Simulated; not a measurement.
# LaSiPt: elastic constants

This session takes LaSiPt and sets out to relax to small forces and stress and compute the elastic constants.

Computed with an electronic-structure code (DFT PBEsol, scalar-relativistic, plane waves, PAW, unless a step's input says otherwise).

1 further run of the same task is left out (set aside as unsound or not needed).

**The experiment to reproduce.**

“Enhancement of density of states and suppression of superconductivity in site-disordered topological metal LaPtSi”, 2023, arxiv:2305.12721 quotes, for a ceramic of LaSiPt: debye temperature 250 K; lattice constant a 4.2494 ± 0.0004 Å; lattice constant c 14.5338 ± 0.0004 Å.

How close the calculation comes is told below.

## Step 1: The starting structure

The structure is tetragonal, space group I4_1md (No. 109). Conventional cell: a = 4.230 Å, b = 4.230 Å, c = 14.476 Å, α = 90.00°, β = 90.00°, γ = 90.00°. Around La (site symmetry 2mm) lie 6 Pt at 3.16 to 3.25 Å and 6 Si at 3.21 to 3.24 Å. Si (site symmetry 2mm) has 3 Pt at 2.43 Å and 6 La at 3.21 to 3.24 Å in its first shell of neighbours. Around Pt (site symmetry 2mm) lie 3 Si at 2.43 Å.

As a file:

```cif
data_structure
_symmetry_space_group_name_H-M 'P 1'
_symmetry_Int_Tables_number 1
_cell_length_a 7.8319
_cell_length_b 7.8319
_cell_length_c 7.8319
_cell_angle_alpha 148.666
_cell_angle_beta 148.666
_cell_angle_gamma 44.904
_cell_volume 129.51
loop_
_atom_site_label
_atom_site_type_symbol
_atom_site_fract_x
_atom_site_fract_y
_atom_site_fract_z
_atom_site_occupancy
La1 La 0.32991 0.32991 0.00000 1
La2 La 0.07991 0.57991 0.50000 1
Si1 Si 0.74961 0.74961 0.00000 1
Si2 Si 0.49961 0.99961 0.50000 1
Pt1 Pt 0.91748 0.91748 0.00000 1
Pt2 Pt 0.66748 0.16748 0.50000 1
```

It goes back to an entry of the Materials Project.

This cell was relaxed beforehand with the same method: volume 21.59 Å³/atom, gap on the mesh none (metal).

## Step 2: A stricter relaxation, with the smearing for a metal

The response runs start from a cell at rest, found with their own mesh and filling of the bands.

Contents of input.yaml:

```yaml
crystal:
  lattice:
    - [-2.1149948588, 2.1149948588, 7.2382355674]
    - [2.1149948588, -2.1149948588, 7.2382355674]
    - [2.1149948588, 2.1149948588, -7.2382355674]
  atoms:
    - { symbol: La, position: [0.329912152, 0.329912152, 0.0] }
    - { symbol: La, position: [0.079912152, 0.579912152, 0.5] }
    - { symbol: Si, position: [0.7496068742, 0.7496068742, 0.0] }
    - { symbol: Si, position: [0.4996068742, 0.9996068742, 0.5] }
    - { symbol: Pt, position: [0.9174799737, 0.9174799737, 0.0] }
    - { symbol: Pt, position: [0.6674799737, 0.1674799737, 0.5] }
basis:
  ecutwfc: 420
kpoints:
  mp_grid: { grid: [12, 12, 12] }
hamiltonian:
  xc: pbesol
scf:
  occupations: { method: fermi_dirac, width: 0.15 }
output:
  forces: true
  stress: true
  eigenvalues: true
relax:
  adjacent_minimum: "off"
  f_tol: 0.001
  max_steps: 60
  cell: { stress_tol: 0.01 }
```

Started as:

```bash
dft run input.yaml --threads 4 --pin off --max-ram 10240MiB --backend cpu --events-out ev --progress --plain --runs-dir out
```

The log of the run:

```text
Warning: RAYON_NUM_THREADS=4 ignored (pool sized by the plan → 4); use --threads N
basis.fft_grid_basis auto: the FFT boxes are laid along the combinations [[1, 0, 1], [0, 1, 1], [0, 0, 1]] of the cell's own vectors, 4.230, 4.230 and 7.832 Å long. The dense box has 30×30×54 points. Along the cell's own vectors, as sized, it would have 54×54×54, 3.24 times as many. Of the 8 symmetry operations that the crystal satisfies within crystal.symmetry.tolerance (time reversal apart; of a slab, those that keep its plane) the dense box along the cell's own vectors carries 8, and the one as laid loses 6 of those. basis.fft_grid_basis: typed keeps the cell's own vectors: state it where this run's energies or levels are differenced outside the engine with another run's, or held beside a run that keeps those vectors.
band count auto-derived: 41 (N_el = 66.0; filled up to band 33; 40 by the electrons, moments and atoms)
Engine: dft, aarch64-unknown-linux-gnu
Pseudopotentials: kind: paw
Pseudopotential: La, paw, valence charge 11, recommended cutoff 420 eV (normal), La.paw
Pseudopotential: Si, paw, valence charge 4, recommended cutoff 420 eV (normal), Si.paw
Pseudopotential: Pt, paw, valence charge 18, recommended cutoff 420 eV (normal), Pt.paw
Functional definition: PBEsol
  exchange = pbesol_x
  correlation = pbesol_c
Crystal: 6 atoms, lattice volume = 129.512 Å³
Basis set: ecut = 420 eV, 2493 PW (Γ), FFT grids on a1+a3, a2+a3, a3, exchange–correlation on 60×60×108 points (8 copies of the dense FFT grid, shifted against one another)
Bands: 41, of which v1, the nominal top of the filled ones, is band 33 counted from 1 (32 counted from 0)
Symmetry: 8 space group operations
Space group: I41md (ITA 109), of the structure as read, at distance tolerance 5.1e-5 Å
k-points: 163 of 1728 (time reversal used)
Non-local potential: La, projectors of the file, l = 0: 3, l = 1: 2, l = 2: 2, l = 3: 3
Non-local potential: Si, projectors of the file, l = 0: 2, l = 1: 2, l = 2: 2
Non-local potential: Pt, projectors of the file, l = 0: 3, l = 1: 2, l = 2: 2, l = 3: 1
PAW form: soft (Blöchl's): semilocal exchange-correlation on the pseudo side does not see the compensation charge
PAW frozen core: La, regenerated for the run's functional, and the local potential with it (the file was generated under x = pbe(κ = 0.804, μ = 0.2195149727645171), c = pbe(β = 0.06672455060314922))
PAW frozen core: Si, regenerated for the run's functional, and the local potential with it (the file was generated under x = pbe(κ = 0.804, μ = 0.2195149727645171), c = pbe(β = 0.06672455060314922))
PAW frozen core: Pt, regenerated for the run's functional, and the local potential with it (the file was generated under x = pbe(κ = 0.804, μ = 0.2195149727645171), c = pbe(β = 0.06672455060314922))
PAW one-centre angular grid: La, 590 points (default); XC on 64 Gauss nodes
PAW one-centre angular grid: Si, 110 points (default); XC on 64 Gauss nodes
PAW one-centre angular grid: Pt, 590 points (default); XC on 64 Gauss nodes
Initial density: superposition of atomic densities (neutral atoms: chi_scale 0, normalization atom), corrected by the library's trained network
Initial wavefunctions: pseudopotential atomic-orbital guess
Functional: x = pbesol(κ = 0.804, μ = 0.12345679012345678), c = pbesol(β = 0.046)
SCF iter   1: F=—  HF=-38340.217146 eV  |F-HF|=—  |Δ(HF+E_count)|=         —  Δρ=3.24e-3  dr2=1.12e-2  ethr=1.77e-3  ⟨swp⟩=6.3  Hψ=27175  notcnv=0
preconditioner: auto → Kerker (q_TF=auto, 2.438 Å⁻¹)  [metal: Δε(μ)=0.025 eV  Ē_g=8.606 eV  σ=0.150 eV  W_gap=0.04  n_scr=32 (ndim 8)  ℏωp=22.1 eV  f_vac=0.000  D(μ)=4.03/eV (n_scr^D=32)]
SCF iter   2: F=—  HF=-38340.215881 eV  |F-HF|=—  |Δ(HF+E_count)|=   1.26e-3  Δρ=1.86e-3  dr2=3.67e-3  ethr=1.70e-5  ⟨swp⟩=2.6  Hψ=13567  notcnv=0
SCF iter   3: F=—  HF=-38340.215609 eV  |F-HF|=—  |Δ(HF+E_count)|=   2.72e-4  Δρ=3.40e-4  dr2=2.15e-4  ethr=5.56e-6  ⟨swp⟩=2.0  Hψ=9740  notcnv=0
SCF iter   4: F=—  HF=-38340.215587 eV  |F-HF|=—  |Δ(HF+E_count)|=   2.27e-5  Δρ=1.27e-4  dr2=2.29e-5  ethr=3.25e-7  ⟨swp⟩=2.1  Hψ=12218  notcnv=0
SCF iter   5: F=—  HF=-38340.215574 eV  |F-HF|=—  |Δ(HF+E_count)|=   1.31e-5  Δρ=5.53e-5  dr2=7.13e-6  ethr=3.48e-8  ⟨swp⟩=2.1  Hψ=9934  notcnv=0
SCF iter   6: F=—  HF=-38340.215572 eV  |F-HF|=—  |Δ(HF+E_count)|=   1.15e-6  Δρ=1.25e-5  dr2=2.85e-7  ethr=1.08e-8  ⟨swp⟩=2.0  Hψ=9456  notcnv=0
SCF iter   7: F=-38340.215572 eV  HF=-38340.215572 eV  |F-HF|=2.52e-9  |Δ(HF+E_count)|=   2.67e-8  Δρ=2.51e-6  dr2=9.39e-9  ethr=1.52e-10  ⟨swp⟩=11.4  Hψ=32976  notcnv=0
SCF 1 converged in 7 iterations: F = -38340.215572 eV  dr2 = 9.39e-9
relax step   1: F+E_penalty+E_count = -38340.21557245 eV  Δ(F+E_penalty+E_count) = +0.000e0 eV  max|allowed force component| = 2.865e-2 eV/Å  Δτ_max = 0.0000 Å  P = +0.071 GPa  Ω = 129.512 Å³  (7 SCF iters, dr2 threshold 1.00e-7 eV, accepted)
Crystal: 6 atoms, lattice volume = 129.786 Å³
Basis set: ecut = 420 eV, 2505 PW (Γ), FFT grids on a1+a3, a2+a3, a3, exchange–correlation on 60×60×108 points (8 copies of the dense FFT grid, shifted against one another)
Initial density: handed on by an earlier stage of this run
Initial wavefunctions: those handed on with the density
iter 1 solved again at ethr=2.01e-6 eV; its pass at ethr=3.10e-3 eV (dr2=1.33e-3 eV) is discarded
SCF iter   1: F=—  HF=-38340.216528 eV  |F-HF|=—  |Δ(HF+E_count)|=         —  Δρ=6.65e-4  dr2=1.07e-3  ethr=2.01e-6  ⟨swp⟩=2.5  Hψ=37980  notcnv=0
preconditioner: auto → Kerker (q_TF=auto, 2.437 Å⁻¹)  [metal: Δε(μ)=0.005 eV  Ē_g=8.624 eV  σ=0.150 eV  W_gap=0.01  n_scr=32 (ndim 8)  ℏωp=22.1 eV  f_vac=0.000  D(μ)=4.03/eV (n_scr^D=32)]
SCF iter   2: F=—  HF=-38340.216309 eV  |F-HF|=—  |Δ(HF+E_count)|=   2.19e-4  Δρ=3.65e-4  dr2=3.25e-4  ethr=1.62e-6  ⟨swp⟩=2.3  Hψ=8923  notcnv=0
SCF iter   3: F=—  HF=-38340.216210 eV  |F-HF|=—  |Δ(HF+E_count)|=   9.94e-5  Δρ=1.55e-4  dr2=6.55e-5  ethr=4.93e-7  ⟨swp⟩=2.2  Hψ=11256  notcnv=0
SCF iter   4: F=—  HF=-38340.216185 eV  |F-HF|=—  |Δ(HF+E_count)|=   2.48e-5  Δρ=3.71e-5  dr2=1.54e-6  ethr=9.93e-8  ⟨swp⟩=2.0  Hψ=10495  notcnv=0
SCF iter   5: F=-38340.216185 eV  HF=-38340.216185 eV  |F-HF|=4.88e-9  |Δ(HF+E_count)|=   8.84e-8  Δρ=5.79e-6  dr2=5.17e-8  ethr=1.66e-10  ⟨swp⟩=9.6  Hψ=39291  notcnv=0
SCF 2 converged in 5 iterations: F = -38340.216185 eV  dr2 = 5.17e-8
relax step   2: F+E_penalty+E_count = -38340.21618494 eV  Δ(F+E_penalty+E_count) = -6.125e-4 eV  max|allowed force component| = 2.113e-2 eV/Å  Δτ_max = 0.0070 Å  P = -0.130 GPa  Ω = 129.786 Å³  energy of the carried Pulay correction = -4.511e-5 eV  (5 SCF iters, dr2 threshold 1.10e-7 eV, accepted)
Crystal: 6 atoms, lattice volume = 129.626 Å³
iter 1 solved again at ethr=2.64e-7 eV; its pass at ethr=3.10e-3 eV (dr2=1.75e-4 eV) is discarded
SCF iter   1: F=—  HF=-38340.216450 eV  |F-HF|=—  |Δ(HF+E_count)|=         —  Δρ=3.06e-4  dr2=2.04e-4  ethr=2.64e-7  ⟨swp⟩=2.7  Hψ=36797  notcnv=0
preconditioner: auto → Kerker (q_TF=auto, 2.438 Å⁻¹)  [metal: Δε(μ)=0.014 eV  Ē_g=8.623 eV  σ=0.150 eV  W_gap=0.02  n_scr=32 (ndim 8)  ℏωp=22.1 eV  f_vac=0.000  D(μ)=4.01/eV (n_scr^D=32)]
SCF iter   2: F=—  HF=-38340.216416 eV  |F-HF|=—  |Δ(HF+E_count)|=   3.44e-5  Δρ=1.39e-4  dr2=3.21e-5  ethr=2.64e-7  ⟨swp⟩=2.0  Hψ=8882  notcnv=0
SCF iter   3: F=—  HF=-38340.216380 eV  |F-HF|=—  |Δ(HF+E_count)|=   3.56e-5  Δρ=6.47e-5  dr2=9.06e-6  ethr=4.86e-8  ⟨swp⟩=2.1  Hψ=10207  notcnv=0
SCF iter   4: F=—  HF=-38340.216377 eV  |F-HF|=—  |Δ(HF+E_count)|=   2.98e-6  Δρ=1.13e-5  dr2=1.95e-7  ethr=1.37e-8  ⟨swp⟩=2.1  Hψ=10676  notcnv=0
SCF iter   5: F=-38340.216377 eV  HF=-38340.216377 eV  |F-HF|=8.73e-11  |Δ(HF+E_count)|=   2.44e-8  Δρ=2.06e-6  dr2=5.17e-9  ethr=7.16e-11  ⟨swp⟩=8.9  Hψ=34275  notcnv=0
SCF 3 converged in 5 iterations: F = -38340.216377 eV  dr2 = 5.17e-9
relax step   3: F+E_penalty+E_count = -38340.21637690 eV  Δ(F+E_penalty+E_count) = -1.920e-4 eV  max|allowed force component| = 3.708e-3 eV/Å  Δτ_max = 0.0029 Å  P = +0.015 GPa  Ω = 129.626 Å³  energy of the carried Pulay correction = -1.876e-5 eV  (5 SCF iters, dr2 threshold 4.72e-8 eV, accepted)
Crystal: 6 atoms, lattice volume = 129.648 Å³
iter 1 solved again at ethr=8.96e-9 eV; its pass at ethr=3.10e-3 eV (dr2=5.92e-6 eV) is discarded
SCF iter   1: F=—  HF=-38340.216388 eV  |F-HF|=—  |Δ(HF+E_count)|=         —  Δρ=7.08e-5  dr2=6.56e-6  ethr=8.96e-9  ⟨swp⟩=2.5  Hψ=37120  notcnv=0
preconditioner: auto → Kerker (q_TF=auto, 2.438 Å⁻¹)  [metal: Δε(μ)=0.013 eV  Ē_g=8.625 eV  σ=0.150 eV  W_gap=0.02  n_scr=32 (ndim 8)  ℏωp=22.1 eV  f_vac=0.000  D(μ)=4.01/eV (n_scr^D=32)]
SCF iter   2: F=—  HF=-38340.216381 eV  |F-HF|=—  |Δ(HF+E_count)|=   7.11e-6  Δρ=3.93e-5  dr2=2.01e-6  ethr=8.96e-9  ⟨swp⟩=2.6  Hψ=9552  notcnv=0
SCF iter   3: F=—  HF=-38340.216380 eV  |F-HF|=—  |Δ(HF+E_count)|=   5.90e-7  Δρ=1.29e-5  dr2=3.89e-7  ethr=3.04e-9  ⟨swp⟩=2.9  Hψ=12351  notcnv=0
SCF iter   4: F=—  HF=-38340.216380 eV  |F-HF|=—  |Δ(HF+E_count)|=   8.83e-8  Δρ=3.42e-6  dr2=2.27e-8  ethr=5.89e-10  ⟨swp⟩=2.0  Hψ=10145  notcnv=0
SCF iter   5: F=-38340.216380 eV  HF=-38340.216380 eV  |F-HF|=0.00e0  |Δ(HF+E_count)|=   4.36e-9  Δρ=5.61e-7  dr2=3.75e-10  ethr=1.30e-12  ⟨swp⟩=4.3  Hψ=31231  notcnv=0
SCF 4 converged in 5 iterations: F = -38340.216380 eV  dr2 = 3.75e-10
relax step   4: F+E_penalty+E_count = -38340.21637982 eV  Δ(F+E_penalty+E_count) = -2.923e-6 eV  max|allowed force component| = 8.439e-4 eV/Å  Δτ_max = 0.0007 Å  P = -0.001 GPa  Ω = 129.648 Å³  energy of the carried Pulay correction = -2.226e-5 eV  (5 SCF iters, dr2 threshold 8.60e-10 eV, accepted)
Initial wavefunctions: pseudopotential atomic-orbital guess (no wavefunctions were taken with the density)
iter 1 solved again at ethr=5.57e-7 eV; its pass at ethr=3.10e-3 eV (dr2=3.68e-4 eV) is discarded
SCF iter   1: F=—  HF=-38340.216408 eV  |F-HF|=—  |Δ(HF+E_count)|=         —  Δρ=1.94e-5  dr2=1.41e-8  ethr=5.57e-7  ⟨swp⟩=4.0  Hψ=48051  notcnv=0
eigensolver tolerance schedule: the retry pair's looser diagonalisation over-reported the residual by 26123.39 of it (diagonalisation noise at an unbounded share of the residual, at the tolerance the schedule requests for it); recorded, not acted on — ethr = c·dr2/N_el stays at c = 1.0e-1
SCF iter   2: F=—  HF=-38340.216401 eV  |F-HF|=—  |Δ(HF+E_count)|=   7.64e-6  Δρ=9.82e-6  dr2=3.55e-9  ethr=2.13e-11  ⟨swp⟩=3.8  Hψ=18476  notcnv=0
SCF iter   3: F=—  HF=-38340.216401 eV  |F-HF|=—  |Δ(HF+E_count)|=   1.12e-7  Δρ=6.91e-7  dr2=4.59e-10  ethr=5.38e-12  ⟨swp⟩=2.5  Hψ=12403  notcnv=0
SCF iter   4: F=—  HF=-38340.216401 eV  |F-HF|=—  |Δ(HF+E_count)|=  2.18e-10  Δρ=1.89e-7  dr2=2.59e-11  ethr=1.00e-12  ⟨swp⟩=2.8  Hψ=10628  notcnv=0
SCF iter   5: F=—  HF=-38340.216401 eV  |F-HF|=—  |Δ(HF+E_count)|=  6.55e-11  Δρ=5.16e-8  dr2=4.84e-12  ethr=1.00e-12  ⟨swp⟩=1.0  Hψ=6687  notcnv=0
SCF iter   6: F=-38340.216401 eV  HF=-38340.216401 eV  |F-HF|=1.46e-11  |Δ(HF+E_count)|=  6.55e-11  Δρ=1.63e-8  dr2=4.65e-13  ethr=1.00e-12  ⟨swp⟩=11.9  Hψ=36138  notcnv=0
SCF 5 converged in 6 iterations: F = -38340.216401 eV  dr2 = 4.65e-13
relax step   5: F+E_penalty+E_count = -38340.21640083 eV  Δ(F+E_penalty+E_count) = -2.100e-5 eV  max|allowed force component| = 8.675e-4 eV/Å  Δτ_max = 0.0000 Å  P = -0.001 GPa  Ω = 129.648 Å³  stress off target by 1.88e-3 GPa  SCF on the basis re-selected at this cell (its energy is not comparable with the rows above)  (6 SCF iters)
basis re-selected at this cell: Δ(F+E_penalty+E_count) = -2.100e-5 eV, ΔP = +0.000 GPa vs the last step (what re-selecting the basis moved, of the pressure what is left beyond the Pulay correction that the steps carried, after the strain that the cell walked since its last selection, with what the two solves' SCF thresholds leave and, on support functions, any second-order correction that the steps lacked; it is no measure of the basis error at this ecutwfc). This SCF's stress stands 1.88e-3 GPa from its target on what of the cell is left free (relax.cell.stress_tol is 1.00e-2 GPa) and its largest allowed force component is 8.68e-4 eV/Å (relax.f_tol is 1.00e-3 eV/Å): within both
SCF converged after 6 iterations
Free energy (F): -38340.216401 eV
Harris-Foulkes:  -38340.216401 eV  (|F-HF|=1.46e-11)
Internal energy: -38339.916741 eV  (E = F + TS)
E sigma→0 (E₀):  -38340.066571 eV
Entropy (-TS):   -0.299660 eV (-49.943 meV/atom)
Fermi energy:    13.681547 eV
--- Per-component energies (eV) ---
  E_band       = -573.413905
  E_kinetic    = 1747.627896
  E_local      = -5564.472353  (includes V_loc(G=0)·N_el)
  E_nonlocal   = 649.191836
  E_hartree    = 2156.548384
  E_xc         = -911.146673
  E_vxc        = -998.662052  (∫ρ·V_xc dr)
  E_paw        = -30288.967013  (= ΣΔE_a)
  E_vpaw       = -720.196419  (= ΣTr[D̂ρ^β])
  E_aug_tail   = 0.000397  (compensation charges beyond the density's cutoff)
  E_ewald      = -6129.675317
  E_core_change = 0.976103  (= ΣΔE_core)
  E_smearing   = -0.299660  (= −TS)
  E_closure    = 0.000000  (closes the sum)
  Σ components = -38340.216401   (vs F -38340.216401, Δ=0.00e0)
--- Forces (eV/Å), atoms counted from 1 ---
  atom   1  La     0.00000000    -0.00000000     0.00005994
  atom   2  La     0.00000000    -0.00000000     0.00005994
  atom   3  Si     0.00000000     0.00000000    -0.00086756
  atom   4  Si     0.00000000    -0.00000000    -0.00086756
  atom   5  Pt    -0.00000000     0.00000000     0.00080750
  atom   6  Pt     0.00000000     0.00000000     0.00080750
  max |Σ_I F_I| component: 2.42e-7 eV/Å
--- Stress (GPa, compression-positive) ---
       -0.000331      -0.000000      -0.000000
       -0.000000      -0.000331       0.000000
       -0.000000       0.000000      -0.001884
  P = ⅓ Tr σ = -0.0008 GPa (-0.008 kbar)
--- Band table (eV; the first three rows and the last of 163) ---
  k-point 0: bands = ["-84.9674", "-84.9674", "-39.2191", "-39.2168", "-39.2110", "-39.2110", "-39.0410", "-39.0410", "-18.5491", "-18.5064", "-2.6968", "-2.2235", "-2.2235", "-2.1776", "-2.1776", "-2.1359", "4.1334", "5.8504", "8.3900", "8.5793", "9.2047", "9.2047", "9.6999", "9.8173", "10.0859", "10.1589", "10.1589", "10.3628", "10.8052", "13.2451", "13.2451", "13.8870", "14.0578", "14.0578", "14.3199", "14.4117", "15.8871", "15.8871", "15.9701", "16.0382", "16.0674"]
  k-point 1: bands = ["-84.9674", "-84.9674", "-39.2190", "-39.2168", "-39.2111", "-39.2111", "-39.0411", "-39.0411", "-18.5456", "-18.5049", "-2.6766", "-2.2560", "-2.2446", "-2.2148", "-2.1997", "-2.1300", "4.2833", "5.8530", "8.4456", "8.6250", "9.1203", "9.2678", "9.7309", "9.7570", "9.9961", "10.1951", "10.3287", "10.3865", "10.7625", "12.7872", "13.1418", "13.7204", "13.7716", "14.3563", "14.5414", "14.6023", "15.7697", "15.8713", "15.9653", "16.0351", "16.0645"]
  k-point 2: bands = ["-84.9674", "-84.9674", "-39.2188", "-39.2169", "-39.2114", "-39.2113", "-39.0412", "-39.0412", "-18.5363", "-18.5010", "-2.6231", "-2.3387", "-2.2994", "-2.2929", "-2.2554", "-2.1292", "4.6583", "5.8600", "8.5251", "8.7464", "8.9709", "9.4638", "9.6758", "9.7770", "10.0396", "10.2098", "10.3300", "10.4735", "10.8436", "12.2856", "12.5259", "13.2401", "13.7232", "14.3915", "14.8857", "15.1505", "15.5246", "15.8246", "15.8710", "15.9564", "16.0973"]
  k-point 162: bands = ["-84.9674", "-84.9674", "-39.2179", "-39.2179", "-39.2110", "-39.2110", "-39.0410", "-39.0410", "-18.5278", "-18.5278", "-2.4331", "-2.4331", "-2.2436", "-2.2436", "-2.1567", "-2.1567", "4.9035", "4.9035", "8.4832", "8.4832", "9.1086", "9.1086", "9.8546", "9.8546", "10.2193", "10.2193", "10.2874", "10.2874", "12.0155", "12.0155", "13.2654", "13.2654", "14.0421", "14.0421", "14.4625", "14.4625", "15.8954", "15.8954", "16.0538", "16.0538", "16.0882"]
--- Relaxed structure (4 steps of the walk, 4 accepted, 1 SCFs on fresh bases) ---
  F+E_penalty+E_count = -38340.21640083 eV   max|allowed force component| = 8.675e-4 eV/Å   (the final SCF, on the basis selected at the relaxed cell)
  cell:  # Å, volume = 129.6475 Å³
    - [-2.1193956951822277, 2.1193956951822277, 7.215727281279395]
    - [2.1193956951822277, -2.1193956951822277, 7.215727281279395]
    - [2.1193956951822277, 2.1193956951822277, -7.215727281279395]
  atoms:
    - { symbol: La, position: [0.330144763053716, 0.330144763053716, 2.7216717304481944e-35] }
    - { symbol: La, position: [0.08014476305371596, 0.5801447630537159, 0.49999999999999994] }
    - { symbol: Si, position: [0.7492938832418186, 0.7492938832418186, 1.3100440215069296e-33] }
    - { symbol: Si, position: [0.4992938832418188, 0.9992938832418188, 0.49999999999999994] }
    - { symbol: Pt, position: [0.9175603536044654, 0.9175603536044654, 2.676331135275528e-34] }
    - { symbol: Pt, position: [0.6675603536044653, 0.16756035360446547, 0.49999999999999994] }
```

It took 2.4 min on 4 threads of Arm Neoverse V1, shared host; peak memory 0.95 GiB.

Relaxation path:

```
step  E - E(step 1) (eV/cell)  largest force component (eV/Å)  pressure (GPa)  volume (Å³)
   1                   0.0000                          0.0286            0.07       129.51
   2                  -0.0006                          0.0211           -0.13       129.79
   3                  -0.0008                          0.0037            0.02       129.63
   4                  -0.0008                          0.0008            0.00       129.65
   5                  -0.0008                          0.0009            0.00       129.65
```

Step 1 is the start. Step 5 repeats the geometry before it on a plane-wave basis chosen anew for that cell, so its energy need not be comparable with the rows above.

Lengths and angles in the start's conventional setting:

|  | before | after | change |
| --- | --- | --- | --- |
| a (Å) | 4.230 | 4.239 | +0.2 % |
| b (Å) | 4.230 | 4.239 | +0.2 % |
| c (Å) | 14.476 | 14.431 | -0.3 % |
| volume (Å³/atom) | 21.59 | 21.61 | +0.1 % |
| shortest distance (Å) | 2.426 | 2.426 | 0.0 % |
| space group (0.01 Å) | I4_1md | I4_1md | same |

Forces and stress were held to the start's 8 operations: a distortion of lower symmetry was not tested.

[end of part 1 of 2]
